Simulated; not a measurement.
PdPtAu, 3 atoms in the cell. It takes space group P3m1 (No. 156, trigonal). Conventional cell: a = 2.850 Å, b = 2.850 Å, c = 6.986 Å, α = 90.00°, β = 90.00°, γ = 120.00°. Around Au (site symmetry 3m) lie 6 Au at 2.85 Å and 3 Pd at 2.86 Å and 3 Pt at 2.91 Å. Pt (site symmetry 3m) is surrounded by 3 Pd at 2.78 Å and 6 Pt at 2.85 Å and 3 Au at 2.91 Å. Pd (site symmetry 3m) has 3 Pt at 2.78 Å and 6 Pd at 2.85 Å and 3 Au at 2.86 Å as nearest neighbours. The cell comes from a database or a generator and needn't be the stable form of this composition.

```yaml
Program: an electronic-structure code
Task: phonons
Functional: PBEsol
Potentials_or_basis: built-in PAW
Cutoff: "420 eV (not typed: the program's choice for these potentials)"
k_mesh: 10 × 10 × 4
Occupations: fermi-dirac, width 0.05 eV
Spin: no spin polarisation
```

Potentials or basis: built-in PAW.

Launch:

```sh
$ dft run input.yaml --threads 2 --pin off --max-ram 5632MiB --backend cpu --events-out ev --progress --plain --runs-dir out
```

Hardware: 2 threads of Arm Neoverse V2, on a shared host.

Problem. How long does it take, and how much memory?

Solution. Wall time 62 s on 2 threads of Arm Neoverse V2, on a shared host, peak memory 0.81 GiB. Counts: scf iterations 12, plane waves 959, k points 117, bands 33.
